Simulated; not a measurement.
# CuO: magnetic states, part 3 of 4

Aim: for CuO, compare magnetic states.

DFT r2SCAN, scalar-relativistic, plane waves, PAW.

## (5) Single point: mesh 2×6×2

input.yaml

```yaml
crystal:
  lattice:
    - [9.368, 0.0, 0.0]
    - [0.0, 3.423, 0.0]
    - [-1.700121148, 0.0, 10.1161332574]
  atoms:
    - { symbol: Cu, position: [0.125, 0.25, 0.0], spin: -1.0 }
    - { symbol: Cu, position: [0.125, 0.25, 0.5], spin: -1.0 }
    - { symbol: Cu, position: [0.625, 0.25, 0.0], spin: 1.0 }
    - { symbol: Cu, position: [0.625, 0.25, 0.5], spin: 1.0 }
    - { symbol: Cu, position: [0.375, 0.75, 0.0], spin: -1.0 }
    - { symbol: Cu, position: [0.375, 0.75, 0.5], spin: -1.0 }
    - { symbol: Cu, position: [0.875, 0.75, 0.0], spin: -1.0 }
    - { symbol: Cu, position: [0.875, 0.75, 0.5], spin: -1.0 }
    - { symbol: Cu, position: [0.125, 0.75, 0.25], spin: 1.0 }
    - { symbol: Cu, position: [0.125, 0.75, 0.75], spin: 1.0 }
    - { symbol: Cu, position: [0.625, 0.75, 0.25], spin: 1.0 }
    - { symbol: Cu, position: [0.625, 0.75, 0.75], spin: 1.0 }
    - { symbol: Cu, position: [0.375, 0.25, 0.25], spin: -1.0 }
    - { symbol: Cu, position: [0.375, 0.25, 0.75], spin: -1.0 }
    - { symbol: Cu, position: [0.875, 0.25, 0.25], spin: -1.0 }
    - { symbol: Cu, position: [0.875, 0.25, 0.75], spin: -1.0 }
    - { symbol: O, position: [0.0, 0.4184, 0.125] }
    - { symbol: O, position: [0.0, 0.4184, 0.625] }
    - { symbol: O, position: [0.5, 0.4184, 0.125] }
    - { symbol: O, position: [0.5, 0.4184, 0.625] }
    - { symbol: O, position: [0.25, 0.9184, 0.125] }
    - { symbol: O, position: [0.25, 0.9184, 0.625] }
    - { symbol: O, position: [0.75, 0.9184, 0.125] }
    - { symbol: O, position: [0.75, 0.9184, 0.625] }
    - { symbol: O, position: [0.0, 0.5816, 0.375] }
    - { symbol: O, position: [0.0, 0.5816, 0.875] }
    - { symbol: O, position: [0.5, 0.5816, 0.375] }
    - { symbol: O, position: [0.5, 0.5816, 0.875] }
    - { symbol: O, position: [0.25, 0.0816, 0.375] }
    - { symbol: O, position: [0.25, 0.0816, 0.875] }
    - { symbol: O, position: [0.75, 0.0816, 0.375] }
    - { symbol: O, position: [0.75, 0.0816, 0.875] }
magnetization:
  spin_polarized: true
scf:
  occupations: { method: gaussian, width: 0.02 }
output:
  forces: true
  stress: true
  populations: true
  write_density: true
  write_potential: true
  elf: true
  volumetric_format: npy
hamiltonian:
  xc: r2scan
kpoints:
  mp_grid: { grid: [2, 6, 2] }
```

On the command line:

```sh
$ dft run input.yaml --threads 4 --pin off --max-ram 12288MiB --backend cpu --events-out ev --progress --plain --runs-dir out
```

Log:

```text
Warning: RAYON_NUM_THREADS=4 ignored (pool sized by the plan → 4); use --threads N
Engine: dft, aarch64-unknown-linux-gnu
Pseudopotentials: kind: paw
Pseudopotential: Cu, paw, valence charge 19, recommended cutoff 500 eV (meta_gga), Cu.paw
Pseudopotential: O, paw, valence charge 6, recommended cutoff 500 eV (meta_gga), O.paw
Functional definition: r2SCAN
  parameter k0 = 0.174
  parameter k1 = 0.065
  parameter a1 = 4.9479
  exchange = r2scan_x(k0 = k0, k1 = k1, a1 = a1)
  correlation = r2scan_c
Crystal: 32 atoms, lattice volume = 324.391 Å³
Basis set: ecut = 500 eV, 8225 PW (Γ), exchange–correlation on 288×100×300 points (64 copies of the dense FFT grid, shifted against one another)
Bands: 250, of which v1, the nominal top of the filled ones, is band 200 counted from 1 (199 counted from 0)
Symmetry: 4 space group operations
Space group: P-1 (ITA 2), of the structure as read, at distance tolerance 6.9e-5 Å
Magnetic group: BNS 2.4 (UNI 4), of the structure as read, at distance tolerance 6.9e-5 Å
k-points: 16 of 24
Non-local potential: Cu, projectors of the file, l = 0: 3, l = 1: 2, l = 2: 3, l = 3: 1
Non-local potential: O, projectors of the file, l = 0: 2, l = 1: 2, l = 2: 1
PAW form: soft (Blöchl's): semilocal exchange-correlation on the pseudo side does not see the compensation charge
PAW frozen core: Cu, regenerated for the run's functional (the file was generated under x = pbe(κ = 0.804, μ = 0.2195149727645171), c = pbe(β = 0.06672455060314922))
PAW frozen core: O, regenerated for the run's functional (the file was generated under x = pbe(κ = 0.804, μ = 0.2195149727645171), c = pbe(β = 0.06672455060314922))
PAW one-centre angular grid: Cu, 590 points (default); XC on 160 Gauss nodes
PAW one-centre angular grid: O, 302 points (default); XC on 160 Gauss nodes
Initial density: superposition of atomic densities (chi_scale 0.1, normalization cell, long waves kept (reshape's long-wave potential 0.00 eV rms))
Starting moments: Σ|m| = 16 μB on 16 of 32 sites
Initial wavefunctions: pseudopotential atomic-orbital guess
Functional: x = r2scan, c = r2scan; τ floored in thin density (d = 2e-4 eV/Å³)
iter 1 solved again at ethr=8.56e-4 eV; its pass at ethr=3.10e-3 eV (dr2=3.43e0 eV) is discarded
SCF iter   1: F=—  HF=-115170.718871 eV  |F-HF|=—  |Δ(HF+E_count)|=         —  Δρ=7.55e-2 (↑7.55e-2 ↓6.96e-2)  dr2=3.45e0  dr2_τ=2.76e-1  dr2_m=1.31e1  M=-1.825 μB ∫|m|=6.979 μB  β_m=0.30  ethr=8.56e-4  ⟨swp⟩=2.0  Hψ=35245  notcnv=0
preconditioner: auto → Kerker (q_TF=auto, 2.825 Å⁻¹)  [metal: Δε(μ)=0.015 eV  Ē_g=13.508 eV  σ=0.020 eV  W_gap=0.41  n_scr=134 (ndim 8)  ℏωp=34.0 eV  f_vac=0.000  D(μ)=18.27/eV (n_scr^D=180)]
spin=Collinear: Kerker preconditioning applied to the charge; magnetization (m = ρ↑ − ρ↓) channel mixes plain (no charge-response kernel on spin).
SCF iter   2: F=—  HF=-115174.010144 eV  |F-HF|=—  |Δ(HF+E_count)|=    3.29e0  Δρ=4.63e-2 (↑4.62e-2 ↓4.63e-2)  dr2=1.95e0  dr2_τ=8.48e-2  dr2_m=4.80e0  M=-2.118 μB ∫|m|=8.159 μB  β_m=0.30  ethr=8.56e-4  ⟨swp⟩=2.0  Hψ=11912  notcnv=0  κ⁻¹=1.0e0(r=1)
SCF iter   3: F=—  HF=-115175.883310 eV  |F-HF|=—  |Δ(HF+E_count)|=    1.87e0  Δρ=3.20e-2 (↑3.14e-2 ↓3.20e-2)  dr2=1.50e0  dr2_τ=4.57e-2  dr2_m=1.91e0  M=-2.539 μB ∫|m|=8.949 μB  β_m=0.30  ethr=4.89e-4  ⟨swp⟩=2.0  Hψ=9455  notcnv=0  defer=1329  κ⁻¹=3.2e-2(r=2)
SCF iter   4: F=—  HF=-115177.730180 eV  |F-HF|=—  |Δ(HF+E_count)|=    1.85e0  Δρ=2.05e-2 (↑2.05e-2 ↓1.71e-2)  dr2=7.17e-1  dr2_τ=1.63e-2  dr2_m=7.27e-1  M=-2.764 μB ∫|m|=9.624 μB  β_m=0.30  ethr=3.76e-4  ⟨swp⟩=2.1  Hψ=11037  notcnv=0  defer=1341  κ⁻¹=3.2e-2(r=3)
SCF iter   5: F=—  HF=-115178.230176 eV  |F-HF|=—  |Δ(HF+E_count)|=   5.00e-1  Δρ=1.08e-2 (↑1.08e-2 ↓1.05e-2)  dr2=1.47e-1  dr2_τ=7.44e-3  dr2_m=2.88e-1  M=-3.259 μB ∫|m|=10.446 μB  β_m=0.30  ethr=1.79e-4  ⟨swp⟩=2.1  Hψ=11782  notcnv=0  defer=1352  κ⁻¹=2.4e-3(r=4)
SCF iter   6: F=—  HF=-115178.485664 eV  |F-HF|=—  |Δ(HF+E_count)|=   2.55e-1  Δρ=9.44e-3 (↑9.44e-3 ↓8.27e-3)  dr2=1.44e-1  dr2_τ=4.58e-3  dr2_m=1.94e-1  M=-3.536 μB ∫|m|=11.004 μB  β_m=0.30  ethr=3.67e-5  ⟨swp⟩=2.2  Hψ=9684  notcnv=0  defer=1358  κ⁻¹=9.5e-4(r=5)
SCF iter   7: F=—  HF=-115178.638428 eV  |F-HF|=—  |Δ(HF+E_count)|=   1.53e-1  Δρ=7.02e-3 (↑7.02e-3 ↓7.00e-3)  dr2=1.15e-2  dr2_τ=3.15e-3  dr2_m=1.39e-1  M=-3.685 μB ∫|m|=11.295 μB  β_m=0.30  ethr=3.61e-5  ⟨swp⟩=2.1  Hψ=10778  notcnv=0  defer=1358  κ⁻¹=8.8e-4(r=6)
SCF iter   8: F=—  HF=-115178.774356 eV  |F-HF|=—  |Δ(HF+E_count)|=   1.36e-1  Δρ=6.88e-3 (↑6.09e-3 ↓6.88e-3)  dr2=3.90e-2  dr2_τ=2.07e-3  dr2_m=1.08e-1  M=-3.810 μB ∫|m|=11.547 μB  β_m=0.30  ethr=2.89e-6  ⟨swp⟩=2.1  Hψ=13628  notcnv=0  defer=1365  κ⁻¹=3.3e-4(r=7)
SCF iter   9: F=—  HF=-115178.860355 eV  |F-HF|=—  |Δ(HF+E_count)|=   8.60e-2  Δρ=6.23e-3 (↑6.15e-3 ↓6.23e-3)  dr2=6.24e-3  dr2_τ=1.71e-3  dr2_m=1.11e-1  M=-3.945 μB ∫|m|=11.895 μB  β_m=1.00  ethr=2.89e-6  ⟨swp⟩=2.0  Hψ=11666  notcnv=0  defer=1364  κ⁻¹=2.9e-4(r=8)
[... 3 lines left out ...]
spin-set hold released at iteration 11 (site moments contracting): the magnetisation degrees of freedom join the quasi-Newton model from the next iteration; the mixer history was flushed
[... 4 lines left out ...]
SCF iter  16: F=—  HF=-115179.045666 eV  |F-HF|=—  |Δ(HF+E_count)|=   1.61e-4  Δρ=2.00e-4 (↑2.00e-4 ↓1.18e-4)  dr2=1.68e-4  dr2_τ=1.76e-6  dr2_m=1.22e-5  M=-4.000 μB ∫|m|=12.856 μB  β_m=1.20  ethr=1.53e-7  ⟨swp⟩=2.0  Hψ=13475  notcnv=0  defer=1371  κ⁻¹=6.2e-4(r=5)
SCF iter  17: F=—  HF=-115179.046481 eV  |F-HF|=—  |Δ(HF+E_count)|=   8.15e-4  Δρ=1.09e-4 (↑1.09e-4 ↓8.37e-5)  dr2=6.94e-5  dr2_τ=3.94e-7  dr2_m=3.19e-6  M=-4.000 μB ∫|m|=12.843 μB  β_m=1.20  ethr=4.19e-8  ⟨swp⟩=2.0  Hψ=12868  notcnv=0  defer=1371  κ⁻¹=4.6e-4(r=6)
SCF iter  18: F=—  HF=-115179.046059 eV  |F-HF|=—  |Δ(HF+E_count)|=   4.22e-4  Δρ=4.47e-5 (↑4.36e-5 ↓4.47e-5)  dr2=1.73e-5  dr2_τ=1.04e-7  dr2_m=9.73e-7  M=-4.000 μB ∫|m|=12.831 μB  β_m=1.20  ethr=1.74e-8  ⟨swp⟩=2.0  Hψ=13004  notcnv=0  defer=1371  κ⁻¹=1.6e-4(r=7)
SCF iter  19: F=—  HF=-115179.046060 eV  |F-HF|=—  |Δ(HF+E_count)|=   1.04e-6  Δρ=2.60e-5 (↑2.60e-5 ↓2.60e-5)  dr2=9.13e-6  dr2_τ=3.09e-8  dr2_m=4.31e-8  M=-4.000 μB ∫|m|=12.830 μB  β_m=1.20  ethr=4.34e-9  ⟨swp⟩=2.3  Hψ=11054  notcnv=0  defer=1371  κ⁻¹=3.3e-5(r=8)
SCF iter  20: F=—  HF=-115179.046063 eV  |F-HF|=—  |Δ(HF+E_count)|=   3.30e-6  Δρ=1.78e-5 (↑1.37e-5 ↓1.78e-5)  dr2=4.99e-6  dr2_τ=1.04e-8  dr2_m=5.39e-8  M=-4.000 μB ∫|m|=12.832 μB  β_m=1.20  ethr=2.28e-9  ⟨swp⟩=2.0  Hψ=11819  notcnv=0  defer=1371  κ⁻¹=9.7e-5(r=8)
SCF iter  21: F=—  HF=-115179.046052 eV  |F-HF|=—  |Δ(HF+E_count)|=   1.11e-5  Δρ=1.29e-5 (↑1.20e-5 ↓1.29e-5)  dr2=3.06e-6  dr2_τ=9.19e-9  dr2_m=9.23e-8  M=-4.000 μB ∫|m|=12.834 μB  β_m=1.20  ethr=1.25e-9  ⟨swp⟩=2.0  Hψ=12868  notcnv=0  defer=1371  κ⁻¹=5.1e-5(r=8)
SCF iter  22: F=—  HF=-115179.046064 eV  |F-HF|=—  |Δ(HF+E_count)|=   1.22e-5  Δρ=6.04e-6 (↑6.04e-6 ↓5.89e-6)  dr2=8.93e-7  dr2_τ=3.62e-9  dr2_m=1.22e-8  M=-4.000 μB ∫|m|=12.831 μB  β_m=1.20  ethr=7.65e-10  ⟨swp⟩=2.0  Hψ=13030  notcnv=0  defer=1371  κ⁻¹=4.7e-5(r=8)
SCF iter  23: F=—  HF=-115179.046059 eV  |F-HF|=—  |Δ(HF+E_count)|=   5.47e-6  Δρ=7.34e-6 (↑5.95e-6 ↓7.34e-6)  dr2=3.17e-7  dr2_τ=3.62e-9  dr2_m=3.73e-8  M=-4.000 μB ∫|m|=12.829 μB  β_m=1.20  ethr=2.23e-10  ⟨swp⟩=2.2  Hψ=13115  notcnv=0  defer=1371  κ⁻¹=9.5e-5(r=8)
SCF iter  24: F=—  HF=-115179.046062 eV  |F-HF|=—  |Δ(HF+E_count)|=   3.57e-6  Δρ=4.88e-6 (↑4.16e-6 ↓4.88e-6)  dr2=1.21e-7  dr2_τ=1.32e-9  dr2_m=1.98e-8  M=-4.000 μB ∫|m|=12.829 μB  β_m=1.20  ethr=7.93e-11  ⟨swp⟩=2.0  Hψ=13026  notcnv=0  defer=1371  κ⁻¹=4.3e-4(r=8)
SCF iter  25: F=-115179.046065 eV  HF=-115179.046065 eV  |F-HF|=4.75e-8  |Δ(HF+E_count)|=   2.28e-6  Δρ=2.57e-6 (↑2.57e-6 ↓2.13e-6)  dr2=4.83e-8  dr2_τ=3.49e-10  dr2_m=1.35e-9  M=-4.000 μB ∫|m|=12.830 μB  ethr=2.50e-11  ⟨swp⟩=12.4  Hψ=55724  notcnv=0
SCF 1 converged in 25 iterations: F = -115179.046065 eV  dr2 = 4.83e-8
this state was not tested for a lower state beside it, because the mixer in use, unlike msr1, does not test its closes by its own steps (another_mixer; see scf.mixing.algorithm and scf.lower_state_search)
SCF converged after 25 iterations
Magnetization: -4.0000 μB (198.0000 up, 202.0000 down)
Absolute magnetization: 12.7193 μB (∫|ρ↑−ρ↓|, with the PAW one-centre terms)
Spin contamination: 4.4126 ħ² per cell (⟨S²⟩ above its minimum at these occupations)
Per-site moments (μB) at R_I (Å): [(-0.6279162874045732, 0.8047527440498596), (-0.6279162874045732, 0.8047527440498599), (0.5449763281399557, 0.8047527440498596), (0.5449763281399557, 0.8047527440498599), (-0.5674167034955642, 0.8047527440498596), (-0.5674167034955641, 0.8047527440498597), (-0.5674167034955644, 0.8047527440498597), (-0.5674167034955642, 0.8047527440498599), (0.540608727144721, 0.8047527440498597), (0.5406087271447211, 0.8047527440498596), (0.5644124005680149, 0.8047527440498596), (0.5644124005680151, 0.8047527440498596), (-0.6083346709478548, 0.8047527440498596), (-0.6083346709478549, 0.8047527440498596), (-0.6083346709478549, 0.8047527440498596), (-0.6083346709478549, 0.8047527440498596), (-0.14809306262667818, 0.8047527440498597), (-0.14809306262667812, 0.8047527440498596), (-0.009425393486949542, 0.8047527440498597), (-0.00942539348694954, 0.8047527440498596), (-0.16955390382083685, 0.8047527440498596), (-0.16955390382083682, 0.8047527440498596), (-0.013225344555352535, 0.8047527440498596), (-0.013225344555352563, 0.8047527440498599), (-0.16955390382083727, 0.8047527440498596), (-0.16955390382083715, 0.8047527440498596), (-0.013225344555352795, 0.8047527440498596), (-0.013225344555352783, 0.8047527440498596), (-0.14809306262667857, 0.8047527440498597), (-0.1480930626266785, 0.8047527440498596), (-0.009425393486949858, 0.8047527440498596), (-0.009425393486949925, 0.8047527440498599)]
Free energy (F): -115179.046065 eV
Harris-Foulkes:  -115179.046065 eV  (|F-HF|=4.75e-8)
Internal energy: -115179.046065 eV  (E = F + TS)
E sigma→0 (E₀):  -115179.046065 eV
Fermi energy:    12.082251 eV
--- Per-component energies (eV) ---
  E_band       = -7417.705747
  E_kinetic    = 7548.443847
  E_local      = -77361.794496  (includes V_loc(G=0)·N_el)
  E_nonlocal   = 7069.341985
  E_hartree    = 33532.645324
  E_xc         = -2495.257624
  E_vxc        = -3645.069555  (∫ρ·V_xc dr)
  E_paw        = -29356.627271  (= ΣΔE_a)
  E_vpaw       = -8336.108163  (= ΣTr[D̂ρ^β])
  E_aug_tail   = 0.019645  (compensation charges beyond the density's cutoff)
  E_vtau       = 242.165115  (kinetic-family band-sum trace: ∫τ·v_τ [+ j·A + Jᵃ·Aᵃ] dr)
  E_ewald      = -54110.488692
  E_core_change = -5.328782  (= ΣΔE_core)
  E_smearing   = -0.000000  (= −TS)
  E_closure    = 0.000000  (closes the sum)
  Σ components = -115179.046065   (vs F -115179.046065, Δ=0.00e0)
--- Forces (eV/Å), atoms counted from 1 ---
  atom   1  Cu     0.00000000     0.00000000     0.00000000
  atom   2  Cu     0.00000000     0.00000000     0.00000000
  atom   3  Cu     0.00000000     0.00000000     0.00000000
  atom   4  Cu     0.00000000     0.00000000    -0.00000000
  atom   5  Cu    -0.10713123     0.10267335    -0.00503934
  atom   6  Cu    -0.10713123     0.10267335    -0.00503934
  atom   7  Cu     0.10713123    -0.10267335     0.00503934
  atom   8  Cu     0.10713123    -0.10267335     0.00503934
  atom   9  Cu     0.00000000    -0.00000000     0.00000000
  atom  10  Cu     0.00000000    -0.00000000     0.00000000
  atom  11  Cu     0.00000000     0.00000000    -0.00000000
  atom  12  Cu     0.00000000     0.00000000    -0.00000000
  atom  13  Cu     0.06754858     0.17007182     0.00404836
  atom  14  Cu     0.06754858     0.17007182     0.00404836
  atom  15  Cu    -0.06754858    -0.17007182    -0.00404836
  atom  16  Cu    -0.06754858    -0.17007182    -0.00404836
  atom  17  O      0.07477701     0.44772356     0.05815632
  atom  18  O      0.07477701     0.44772356     0.05815632
  atom  19  O     -0.01044233     0.15451048     0.00462061
  atom  20  O     -0.01044233     0.15451048     0.00462061
  atom  21  O     -0.02153369     0.00874139     0.08538126
  atom  22  O     -0.02153369     0.00874139     0.08538126
  atom  23  O     -0.05260707     0.17775553    -0.01495822
  atom  24  O     -0.05260707     0.17775553    -0.01495822
  atom  25  O      0.02153369    -0.00874139    -0.08538126
  atom  26  O      0.02153369    -0.00874139    -0.08538126
  atom  27  O      0.05260707    -0.17775553     0.01495822
  atom  28  O      0.05260707    -0.17775553     0.01495822
  atom  29  O     -0.07477701    -0.44772356    -0.05815632
  atom  30  O     -0.07477701    -0.44772356    -0.05815632
  atom  31  O      0.01044233    -0.15451048    -0.00462061
  atom  32  O      0.01044233    -0.15451048    -0.00462061
  max |Σ_I F_I| component: 1.11e-16 eV/Å
--- Stress (GPa, compression-positive) ---
       -1.741340       0.239125       0.461076
        0.239110       1.215063      -0.038889
        0.461028      -0.038906      -1.282338
  P = ⅓ Tr σ = -0.6029 GPa (-6.029 kbar)
--- Band table (eV; the first three rows and the last of 32) ---
[... 4 lines left out ...]
--- Löwdin populations: 32 sites ---
  site symbol       q [e]    m [muB]
     0     Cu     17.8846    -0.5504
     1     Cu     17.8846    -0.5504
     2     Cu     17.9003     0.4827
     3     Cu     17.9003     0.4827
     4     Cu     17.8957    -0.4993
     5     Cu     17.8957    -0.4993
     6     Cu     17.8957    -0.4993
     7     Cu     17.8957    -0.4993
     8     Cu     17.8915     0.4858
     9     Cu     17.8915     0.4858
    10     Cu     17.8956     0.4996
    11     Cu     17.8956     0.4996
    12     Cu     17.8904    -0.5331
    13     Cu     17.8904    -0.5331
    14     Cu     17.8904    -0.5331
    15     Cu     17.8904    -0.5331
    16      O      6.9932    -0.1836
    17      O      6.9932    -0.1836
    18      O      6.9826    -0.0108
    19      O      6.9826    -0.0108
    20      O      6.9866    -0.2138
    21      O      6.9866    -0.2138
    22      O      6.9863    -0.0143
    23      O      6.9863    -0.0143
    24      O      6.9866    -0.2138
    25      O      6.9866    -0.2138
    26      O      6.9863    -0.0143
    27      O      6.9863    -0.0143
    28      O      6.9932    -0.1836
    29      O      6.9932    -0.1836
    30      O      6.9826    -0.0108
    31      O      6.9826    -0.0108
  spilling = 0.004793 (of n_electrons = 400.000000)
```

Wall time 3.4 min (4 threads of Arm Neoverse V2, shared host); peak memory 4 GiB.

By site:

| atom | moment in the atom's sphere (μB) | Löwdin electrons |
| --- | --- | --- |
| Cu1 | -0.63 | 17.88 |
| Cu2 | -0.63 | 17.88 |
| Cu3 | 0.54 | 17.90 |
| Cu4 | 0.54 | 17.90 |
| Cu5 | -0.57 | 17.90 |
| Cu6 | -0.57 | 17.90 |
| Cu7 | -0.57 | 17.90 |
| Cu8 | -0.57 | 17.90 |
| Cu9 | 0.54 | 17.89 |
| Cu10 | 0.54 | 17.89 |
| Cu11 | 0.56 | 17.90 |
| Cu12 | 0.56 | 17.90 |
| Cu13 | -0.61 | 17.89 |
| Cu14 | -0.61 | 17.89 |
| Cu15 | -0.61 | 17.89 |
| Cu16 | -0.61 | 17.89 |
| O17 | -0.15 | 6.99 |
| O18 | -0.15 | 6.99 |
| O19 | -0.01 | 6.98 |
| O20 | -0.01 | 6.98 |
| O21 | -0.17 | 6.99 |
| O22 | -0.17 | 6.99 |
| O23 | -0.01 | 6.99 |
| O24 | -0.01 | 6.99 |
| O25 | -0.17 | 6.99 |
| O26 | -0.17 | 6.99 |
| O27 | -0.01 | 6.99 |
| O28 | -0.01 | 6.99 |
| O29 | -0.15 | 6.99 |
| O30 | -0.15 | 6.99 |
| O31 | -0.01 | 6.98 |
| O32 | -0.01 | 6.98 |

The Löwdin counts miss 1.92 of the 400 electrons, which the atomic orbitals do not span, so they are no charges.

Density in a lattice plane of the grid's cell (edges 9.37 and 10.26 Å, at 0.250 of the third edge), which holds Cu.

Values in e/Å³, 12 rows by 10 columns:
```
 0.20  0.79  0.65  0.68  0.09  0.20  0.79  0.65  0.69  0.09
 0.20  0.09  0.68  0.65  0.79  0.20  0.09  0.68  0.65  0.79
 0.14  0.09  0.10  2.10 37.27  0.20  0.08  0.08  2.32 38.79
 1.19  0.19  0.11  0.36  0.55  1.16  0.19  0.11  0.36  0.56
 1.19  0.56  0.36  0.11  0.19  1.16  0.55  0.35  0.11  0.19
 0.15 38.79  2.32  0.08  0.08  0.20 37.28  2.10  0.10  0.09
 0.20  0.79  0.65  0.68  0.09  0.20  0.79  0.65  0.69  0.09
 0.20  0.09  0.68  0.65  0.79  0.20  0.09  0.68  0.65  0.79
 0.14  0.09  0.10  2.10 37.27  0.20  0.08  0.08  2.32 38.79
 1.19  0.19  0.11  0.36  0.55  1.16  0.19  0.11  0.36  0.56
 1.19  0.56  0.36  0.11  0.19  1.16  0.55  0.35  0.11  0.19
 0.15 38.79  2.32  0.08  0.08  0.20 37.28  2.10  0.10  0.09
```
Columns run along the first of these edges and rows up along the second, over one cell in 10 and 12 even steps from the bottom left corner. Atoms in the plane (fractional): Cu at (0.12, 0.00), Cu at (0.12, 0.50), Cu at (0.62, 0.00), Cu at (0.62, 0.50), Cu at (0.37, 0.25), Cu at (0.38, 0.75), Cu at (0.88, 0.25), Cu at (0.88, 0.75).

ELF in the same plane.

Ten even steps from ' ' (0.03) to '@' (0.89):
```
  ..----..--++--        ..----..--++--      
::..    ++%%%%##..  ..::..    ++@@%%##..  ..
::..  ..##%%@@++    ..::..  ..##@@%%++    ..
        --++--..----..        --++--..----..
            ..--@@##::            ..--@@##::
++++..        ..==::..++++..        ::--....
@@%%==    ::::    ::##@@%%==    ::::    ::%%
@@%%::    ::::    ==%%@@##..    ::::    ==%%
++....--::..      ..++++..::==..        ..++
  ::##@@--..            ..##@@--..          
  ..----..--++--        ..----..--++--      
::..    ++%%%%##..  ..::..    ++@@%%##..  ..
::..  ..##%%@@++    ..::..  ..##@@%%++    ..
        --++--..----..        --++--..----..
            ..--@@##::            ..--@@##::
++++..        ..==::..++++..        ::--....
@@%%==    ::::    ::##@@%%==    ::::    ::%%
@@%%::    ::::    ==%%@@##..    ::::    ==%%
++....--::..      ..++++..::==..        ..++
  ::##@@--..            ..##@@--..          
```
Columns run along the first of these edges and rows up along the second, over one cell in 22 and 20 even steps from the bottom left corner. Atoms in the plane (fractional): Cu at (0.12, 0.00), Cu at (0.12, 0.50), Cu at (0.62, 0.00), Cu at (0.62, 0.50), Cu at (0.37, 0.25), Cu at (0.38, 0.75), Cu at (0.88, 0.25), Cu at (0.88, 0.75).

Both are smooth fields of the valence electrons: close to the nuclei they are not physical.

Spin density (up less down) in a lattice plane of the grid's cell (edges 9.37 and 10.26 Å, at 0.250 of the third edge), which holds Cu.

Values in e/Å³, 12 rows by 10 columns:
```
 0.01  0.00  0.00  0.01  0.00  0.00  0.00 -0.01  0.02  0.00
 0.00  0.00 -0.03  0.00  0.00  0.00  0.00 -0.02  0.00  0.00
 0.00  0.00  0.00 -0.02 -1.44  0.00  0.00  0.00 -0.02 -1.51
-0.05 -0.01  0.00  0.00 -0.01 -0.04 -0.01  0.00  0.00 -0.01
-0.01 -0.02  0.00  0.00  0.01  0.04  0.01  0.00  0.00  0.01
 0.00 -1.55 -0.02  0.00  0.00  0.00  1.30  0.02  0.00  0.00
 0.01  0.00  0.00  0.01  0.00  0.00  0.00 -0.01  0.02  0.00
 0.00  0.00 -0.03  0.00  0.00  0.00  0.00 -0.02  0.00  0.00
 0.00  0.00  0.00 -0.02 -1.44  0.00  0.00  0.00 -0.02 -1.51
-0.05 -0.01  0.00  0.00 -0.01 -0.04 -0.01  0.00  0.00 -0.01
-0.01 -0.02  0.00  0.00  0.01  0.04  0.01  0.00  0.00  0.01
 0.00 -1.55 -0.02  0.00  0.00  0.00  1.30  0.02  0.00  0.00
```
Columns run along the first of these edges and rows up along the second, over one cell in 10 and 12 even steps from the bottom left corner. Atoms in the plane (fractional): Cu at (0.12, 0.00), Cu at (0.12, 0.50), Cu at (0.62, 0.00), Cu at (0.62, 0.50), Cu at (0.37, 0.25), Cu at (0.38, 0.75), Cu at (0.88, 0.25), Cu at (0.88, 0.75).

Outside the cores ELF peaks at 0.84 in the shell around O, 0.6 Å from O; 0.83 on the O–Cu line, 0.7 Å from O.

(Part 3 of 4 ends here.)
